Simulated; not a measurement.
# C4H4F4: a spread of methods and bases

How do the results and run time of C4H4F4 respond when the settings are drawn wide?

The runs use an electronic-structure code, Gaussian basis; the settings change from run to run.

## Step 1: The relaxed structure

The structure was relaxed beforehand with PBE0-D4 in a triple-zeta def2 set.

12 atoms, charge 0, spin multiplicity 1.

Atoms are counted from 1 here; the program's logs count them from 0.

Bond lengths: F1–C2 1.368 Å, C2–C3 1.484 Å, C2–H9 1.098 Å, C2–H10 1.098 Å, C3–C4 1.325 Å, C3–H11 1.088 Å, C4–C5 1.500 Å, C4–H12 1.083 Å, C5–F6 1.337 Å, C5–F7 1.337 Å, C5–F8 1.345 Å. Angles: F1–C2–C3 114.3°, F1–C2–H9 108.3°, F1–C2–H10 108.3°, C3–C2–H9 109.1°, C3–C2–H10 109.1°, H9–C2–H10 107.5°, C2–C3–C4 131.1°, C2–C3–H11 112.2°, C4–C3–H11 116.7°, C3–C4–C5 128.0°, C3–C4–H12 119.0°, C5–C4–H12 113.0°, C4–C5–F6 113.2°, C4–C5–F7 113.2°, C4–C5–F8 108.9°, F6–C5–F7 107.7°, F6–C5–F8 106.8°, F7–C5–F8 106.8°.

Geometry (Å):

```xyz
12

F    -0.0622    1.7891   -0.6405
C     1.1346    1.1752   -0.3936
C     1.0152   -0.2189    0.1004
C    -0.0499   -0.9690    0.3448
C    -1.4958   -0.6016    0.1838
F    -1.8249   -0.3016   -1.0767
F    -1.8666    0.4251    0.9553
F    -2.2557   -1.6513    0.5436
H     1.7217    1.1789   -1.3209
H     1.6826    1.7728    0.3462
H     1.9862   -0.6746    0.2834
H     0.0916   -1.9795    0.7081
```

## Step 2: RPA/def2-TZVPP

This run has unrestricted orbitals, correlated electrons set to outside_noble_gas.

File in.yaml:

```yaml
crystal:
  periodic: [false, false, false]
  atoms:
    - {symbol: F, position_ang: [-0.062215, 1.789126, -0.640460]}
    - {symbol: C, position_ang: [1.134577, 1.175244, -0.393606]}
    - {symbol: C, position_ang: [1.015182, -0.218900, 0.100360]}
    - {symbol: C, position_ang: [-0.049874, -0.968968, 0.344828]}
    - {symbol: C, position_ang: [-1.495764, -0.601622, 0.183812]}
    - {symbol: F, position_ang: [-1.824854, -0.301584, -1.076660]}
    - {symbol: F, position_ang: [-1.866555, 0.425140, 0.955343]}
    - {symbol: F, position_ang: [-2.255667, -1.651278, 0.543581]}
    - {symbol: H, position_ang: [1.721667, 1.178878, -1.320917]}
    - {symbol: H, position_ang: [1.682559, 1.772843, 0.346154]}
    - {symbol: H, position_ang: [1.986207, -0.674554, 0.283377]}
    - {symbol: H, position_ang: [0.091638, -1.979526, 0.708088]}
basis:
  gaussian: {orbitals: def2-TZVPP}
magnetization: {spin_polarized: true, initial_magnetization: 0}
hamiltonian: {xc: {name: PBE0}}
correlation: {method: rpa, electrons: outside_noble_gas}
```

The run is started by

```
$ dft run in.yaml --threads 4 --pin off --events-out ev --progress --plain --max-ram 11315MiB
```

Log:

```text
Functional definition: PBE0
  name "PBE0"
  cite "Adamo & Barone, J. Chem. Phys. 110, 6158 (1999) doi:10.1063/1.478522"
  cite "Perdew, Burke & Ernzerhof, Phys. Rev. Lett. 77, 3865 (1996) doi:10.1103/PhysRevLett.77.3865"
  parent pbe
  parameter a = 0.25
  parameter kappa = 0.804
  parameter beta = 0.06672455060314922
  exchange = (1 - a)*pbe_x(kappa = kappa, mu = beta*pi^2/3) + a*exact_x
  correlation = pbe_c(beta = beta)
1930 factors; integrals over basis functions are off by at most 8.6e-4 eV
mean field evaluation 1: about -15065.1532 eV, gradient 4.0e1 eV
mean field evaluation 2: about -15065.2437 eV, gradient 4.0e1 eV
mean field evaluation 4: about -15071.0971 eV, gradient 5.3e0 eV
mean field evaluation 8: about -15071.2009 eV, gradient 6.5e-1 eV
mean field evaluation 16: about -15071.2027 eV, gradient 1.7e-4 eV
mean field -15071.20267702 eV, -553.8564827525 hartree, gradient 6.7e-6 eV, S^2 0.000000; 0 other end points of the search recorded, 0 dependent functions left out
8 core orbitals not correlated: weight in the atoms' cores, before any rotation towards them, 1.000 or more for the frozen orbitals, at most 0.000 for the correlated occupied ones
reference -15013.14752471 eV, -551.7229952563 hartree; 24, 24 occupied and 272, 272 virtual orbitals, 1930 factors
Total energy: -15075.86219528 eV, -554.0277168900 hartree
```

Run time: 21 s. Hardware: 4 threads of Arm Neoverse V2, shared host; peak memory 1.3 GiB.

⟨S²⟩ 0.000.

## Step 3: B3LYP5/def2-TZVPP

Options: the search for lower states set to light.

Changes to in.yaml since step 2:

```diff
@@ -17,4 +17,4 @@
   gaussian: {orbitals: def2-TZVPP}
-magnetization: {spin_polarized: true, initial_magnetization: 0}
-hamiltonian: {xc: {name: PBE0}}
-correlation: {method: rpa, electrons: outside_noble_gas}
+hamiltonian: {xc: {name: B3LYP5}}
+scf: {lower_state_search: light}
+output: {forces: true}
```

Launched as before.

Log, shortened:

```text
Functional definition: B3LYP5
  name "B3LYP5"
  cite "Stephens, Devlin, Chabalowski & Frisch, J. Phys. Chem. 98, 11623 (1994) doi:10.1021/j100096a001"
  cite "Becke, Phys. Rev. A 38, 3098 (1988) doi:10.1103/PhysRevA.38.3098"
  cite "Lee, Yang & Parr, Phys. Rev. B 37, 785 (1988) doi:10.1103/PhysRevB.37.785"
  cite "Vosko, Wilk & Nusair, Can. J. Phys. 58, 1200 (1980) doi:10.1139/p80-159"
[...]
1580 factors; their error is unknown
[...]
mean field -15080.04857645 eV, -554.1815635604 hartree, gradient 2.0e-5 eV, S^2 0.000000; 0 other end points of the search recorded, 0 dependent functions left out
[...]
reference -15080.04881892 eV, -554.1815724711 hartree; 32, 32 occupied and 272, 272 virtual orbitals, 1580 factors
Total energy: -15080.04881892 eV, -554.1815724711 hartree
Atom 0 at    -0.062215     1.789126    -0.640460 Å, force    -0.360327     0.225338    -0.088720 eV/Å
[...]
Atom 2 at     1.015182    -0.218900     0.100360 Å, force     0.144309    -0.147282     0.054916 eV/Å
Atom 3 at    -0.049874    -0.968968     0.344828 Å, force     0.087892    -0.171627     0.065276 eV/Å
Atom 4 at    -1.495764    -0.601622     0.183812 Å, force     0.308416    -0.099111     0.039570 eV/Å
Atom 5 at    -1.824854    -0.301584    -1.076660 Å, force    -0.128707     0.105508    -0.456214 eV/Å
Atom 6 at    -1.866555     0.425140     0.955343 Å, force    -0.144164     0.369632     0.281738 eV/Å
Atom 7 at    -2.255667    -1.651278     0.543581 Å, force    -0.281862    -0.374323     0.128356 eV/Å
Atom 8 at     1.721667     1.178878    -1.320917 Å, force    -0.020205     0.022493     0.035314 eV/Å
Atom 9 at     1.682559     1.772843     0.346154 Å, force    -0.018409    -0.005089    -0.042862 eV/Å
Atom 10 at     1.986207    -0.674554     0.283377 Å, force    -0.042889     0.029771    -0.011395 eV/Å
Atom 11 at     0.091638    -1.979526     0.708088 Å, force    -0.010141     0.056421    -0.021294 eV/Å
Dipole moment:     0.828335    -0.121605     0.061597 e Å
```

Run time: 7.5 s. Hardware: 4 threads of Arm Neoverse V2, shared host; peak memory 1 GiB.

Largest force 0.487 eV/Å, dipole 4.03 D.

## Step 4: revPBE0/def2-TZVP

This run has charge -1, multiplicity 2, coordinates scaled by 1.25, D3(BJ) dispersion, the search for lower states set to full.

File in.yaml:

```yaml
crystal:
  periodic: [false, false, false]
  atoms:
    - {symbol: F, position_ang: [-0.077769, 2.236408, -0.800575]}
    - {symbol: C, position_ang: [1.418221, 1.469055, -0.492008]}
    - {symbol: C, position_ang: [1.268978, -0.273625, 0.125449]}
    - {symbol: C, position_ang: [-0.062343, -1.211210, 0.431036]}
    - {symbol: C, position_ang: [-1.869705, -0.752028, 0.229765]}
    - {symbol: F, position_ang: [-2.281067, -0.376980, -1.345825]}
    - {symbol: F, position_ang: [-2.333194, 0.531426, 1.194179]}
    - {symbol: F, position_ang: [-2.819583, -2.064098, 0.679476]}
    - {symbol: H, position_ang: [2.152083, 1.473598, -1.651146]}
    - {symbol: H, position_ang: [2.103199, 2.216054, 0.432693]}
    - {symbol: H, position_ang: [2.482759, -0.843193, 0.354221]}
    - {symbol: H, position_ang: [0.114547, -2.474407, 0.885110]}
basis:
  gaussian: {orbitals: def2-TZVP}
total_charge: -1
magnetization: {spin_polarized: true, initial_magnetization: 1}
hamiltonian: {xc: {name: revPBE0}, dispersion: d3bj}
scf: {lower_state_search: full}
output: {forces: true}
```

Same command.

Log, shortened:

```text
Functional definition: revPBE0
  name "revPBE0"
  cite "Zhang & Yang, Phys. Rev. Lett. 80, 890 (1998) doi:10.1103/PhysRevLett.80.890"
  cite "Adamo & Barone, J. Chem. Phys. 110, 6158 (1999) doi:10.1063/1.478522"
  cite "Perdew, Burke & Ernzerhof, Phys. Rev. Lett. 77, 3865 (1996) doi:10.1103/PhysRevLett.77.3865"
[...]
1520 factors; their error is unknown
[...]
mean field -15067.03810152 eV, -553.7034374255 hartree, gradient 4.6e-6 eV, S^2 1.010333; 18 other end points of the search recorded, 0 dependent functions left out
[...]
reference -15067.03814048 eV, -553.7034388572 hartree; 33, 32 occupied and 239, 240 virtual orbitals, 1520 factors
Total energy: -15067.47075917 eV, -553.7193373008 hartree
Atom 0 at    -0.077769     2.236408    -0.800575 Å, force     4.609945    -2.258925     0.912889 eV/Å
Atom 1 at     1.418221     1.469055    -0.492008 Å, force     0.491511    -0.171505     0.073785 eV/Å
Atom 2 at     1.268978    -0.273625     0.125449 Å, force    -1.714009    -2.118927     0.717312 eV/Å
Atom 3 at    -0.062343    -1.211210     0.431036 Å, force     4.211946     1.139928    -0.321763 eV/Å
Atom 4 at    -1.869705    -0.752028     0.229765 Å, force    -1.318756     0.497258    -0.204155 eV/Å
Atom 5 at    -2.281067    -0.376980    -1.345825 Å, force     0.720400    -0.559911     2.063798 eV/Å
Atom 6 at    -2.333194     0.531426     1.194179 Å, force     0.784920    -1.725661    -1.210285 eV/Å
Atom 7 at    -2.819583    -2.064098     0.679476 Å, force     1.364154     1.432577    -0.485714 eV/Å
Atom 8 at     2.152083     1.473598    -1.651146 Å, force    -2.737129     0.049786     3.655408 eV/Å
Atom 9 at     2.103199     2.216054     0.432693 Å, force    -2.582701    -2.311549    -2.974764 eV/Å
Atom 10 at     2.482759    -0.843193     0.354221 Å, force    -3.678625     2.110503    -0.828546 eV/Å
Atom 11 at     0.114547    -2.474407     0.885110 Å, force    -0.151657     3.916426    -1.397964 eV/Å
Dipole moment:     1.435911     0.214634    -0.045577 e Å
```

Run time: 1.9 min. Hardware: 4 threads of Arm Neoverse V2, shared host; peak memory 1.6 GiB.

Largest force 5.214 eV/Å, ⟨S²⟩ 1.010. The spin excess of 0.26 shows a contaminated determinant.

## Step 5: revPBE/def2-SVP

Options: relativity set to scalar.

File in.yaml:

```yaml
crystal:
  periodic: [false, false, false]
  atoms:
    - {symbol: F, position_ang: [-0.062215, 1.789126, -0.640460]}
    - {symbol: C, position_ang: [1.134577, 1.175244, -0.393606]}
    - {symbol: C, position_ang: [1.015182, -0.218900, 0.100360]}
    - {symbol: C, position_ang: [-0.049874, -0.968968, 0.344828]}
    - {symbol: C, position_ang: [-1.495764, -0.601622, 0.183812]}
    - {symbol: F, position_ang: [-1.824854, -0.301584, -1.076660]}
    - {symbol: F, position_ang: [-1.866555, 0.425140, 0.955343]}
    - {symbol: F, position_ang: [-2.255667, -1.651278, 0.543581]}
    - {symbol: H, position_ang: [1.721667, 1.178878, -1.320917]}
    - {symbol: H, position_ang: [1.682559, 1.772843, 0.346154]}
    - {symbol: H, position_ang: [1.986207, -0.674554, 0.283377]}
    - {symbol: H, position_ang: [0.091638, -1.979526, 0.708088]}
basis:
  gaussian: {orbitals: def2-SVP}
hamiltonian: {xc: {name: revPBE}, pseudopotentials: {relativity: scalar}}
```

Launched as before.

Log:

```text
Functional definition: revPBE
  name "revPBE"
  cite "Zhang & Yang, Phys. Rev. Lett. 80, 890 (1998) doi:10.1103/PhysRevLett.80.890"
  cite "Perdew, Burke & Ernzerhof, Phys. Rev. Lett. 77, 3865 (1996) doi:10.1103/PhysRevLett.77.3865"
  parameter kappa = 1.245
  parameter beta = 0.06672455060314922
  exchange = pbe_x(kappa = kappa, mu = beta*pi^2/3)
  correlation = pbe_c(beta = beta)
1456 factors; their error is unknown
mean field evaluation 1: about -15067.3677 eV, gradient 5.5e1 eV
mean field evaluation 2: about -15062.7239 eV, gradient 7.3e1 eV
mean field evaluation 4: about -15073.9231 eV, gradient 6.5e0 eV
mean field evaluation 8: about -15074.0266 eV, gradient 1.4e-1 eV
mean field evaluation 16: about -15073.9288 eV, gradient 1.8e-4 eV
mean field -15073.92881596 eV, -553.9566665106 hartree, gradient 2.4e-5 eV, S^2 0.000000; 0 other end points of the search recorded, 0 dependent functions left out
reference -15073.92884739 eV, -553.9566676657 hartree; 32, 32 occupied and 100, 100 virtual orbitals, 1456 factors
Total energy: -15073.92884739 eV, -553.9566676657 hartree
Relativity: scalar
```

Wall time 1.4 s (4 threads of Arm Neoverse V2, shared host).

## Step 6: r2SCAN50/aug-cc-pVDZ

Options: atoms shaken by 0.03 Å, D4 dispersion, relativity set to none, high accuracy.

File in.yaml:

```yaml
crystal:
  periodic: [false, false, false]
  atoms:
    - {symbol: F, position_ang: [-0.064751, 1.753071, -0.652687]}
    - {symbol: C, position_ang: [1.120948, 1.178954, -0.349448]}
    - {symbol: C, position_ang: [1.062047, -0.232698, 0.077323]}
    - {symbol: C, position_ang: [-0.033126, -0.940931, 0.344166]}
    - {symbol: C, position_ang: [-1.512512, -0.622554, 0.247441]}
    - {symbol: F, position_ang: [-1.807356, -0.267922, -1.061886]}
    - {symbol: F, position_ang: [-1.877033, 0.412933, 0.950032]}
    - {symbol: F, position_ang: [-2.268344, -1.671680, 0.581310]}
    - {symbol: H, position_ang: [1.716504, 1.142249, -1.332881]}
    - {symbol: H, position_ang: [1.656504, 1.794764, 0.367238]}
    - {symbol: H, position_ang: [2.037545, -0.674239, 0.286821]}
    - {symbol: H, position_ang: [0.035086, -2.003348, 0.655944]}
basis:
  gaussian: {orbitals: aug-cc-pVDZ}
hamiltonian: {xc: {name: r2SCAN50}, dispersion: d4, pseudopotentials: {relativity: none}}
accuracy: high
```

The command is unchanged.

Log, shortened:

```text
Functional definition: r2SCAN50
  name "r2SCAN50"
  cite "Bursch, Neugebauer, Ehlert & Grimme, J. Chem. Phys. 156, 134105 (2022) doi:10.1063/5.0086040"
  cite "Furness, Kaplan, Ning, Perdew & Sun, J. Phys. Chem. Lett. 11, 8208 (2020) doi:10.1021/acs.jpclett.0c02405"
  cite "Furness, Kaplan, Ning, Perdew & Sun, J. Phys. Chem. Lett. 11, 9248 (2020) doi:10.1021/acs.jpclett.0c03077"
  parent r2scan
[...]
4469 factors; integrals over basis functions are off by at most 2.9e-9 eV
[...]
mean field -15071.15413665 eV, -553.8546989269 hartree, gradient 6.3e-8 eV, S^2 0.000000; 0 other end points of the search recorded, 0 dependent functions left out
reference -15071.15413872 eV, -553.8546990028 hartree; 32, 32 occupied and 188, 188 virtual orbitals, 4469 factors
Total energy: -15071.23435485 eV, -553.8576468911 hartree
```

Wall time 29 s (4 threads of Arm Neoverse V2, shared host); peak memory 1.8 GiB.

(Continued in part 2 of 2.)
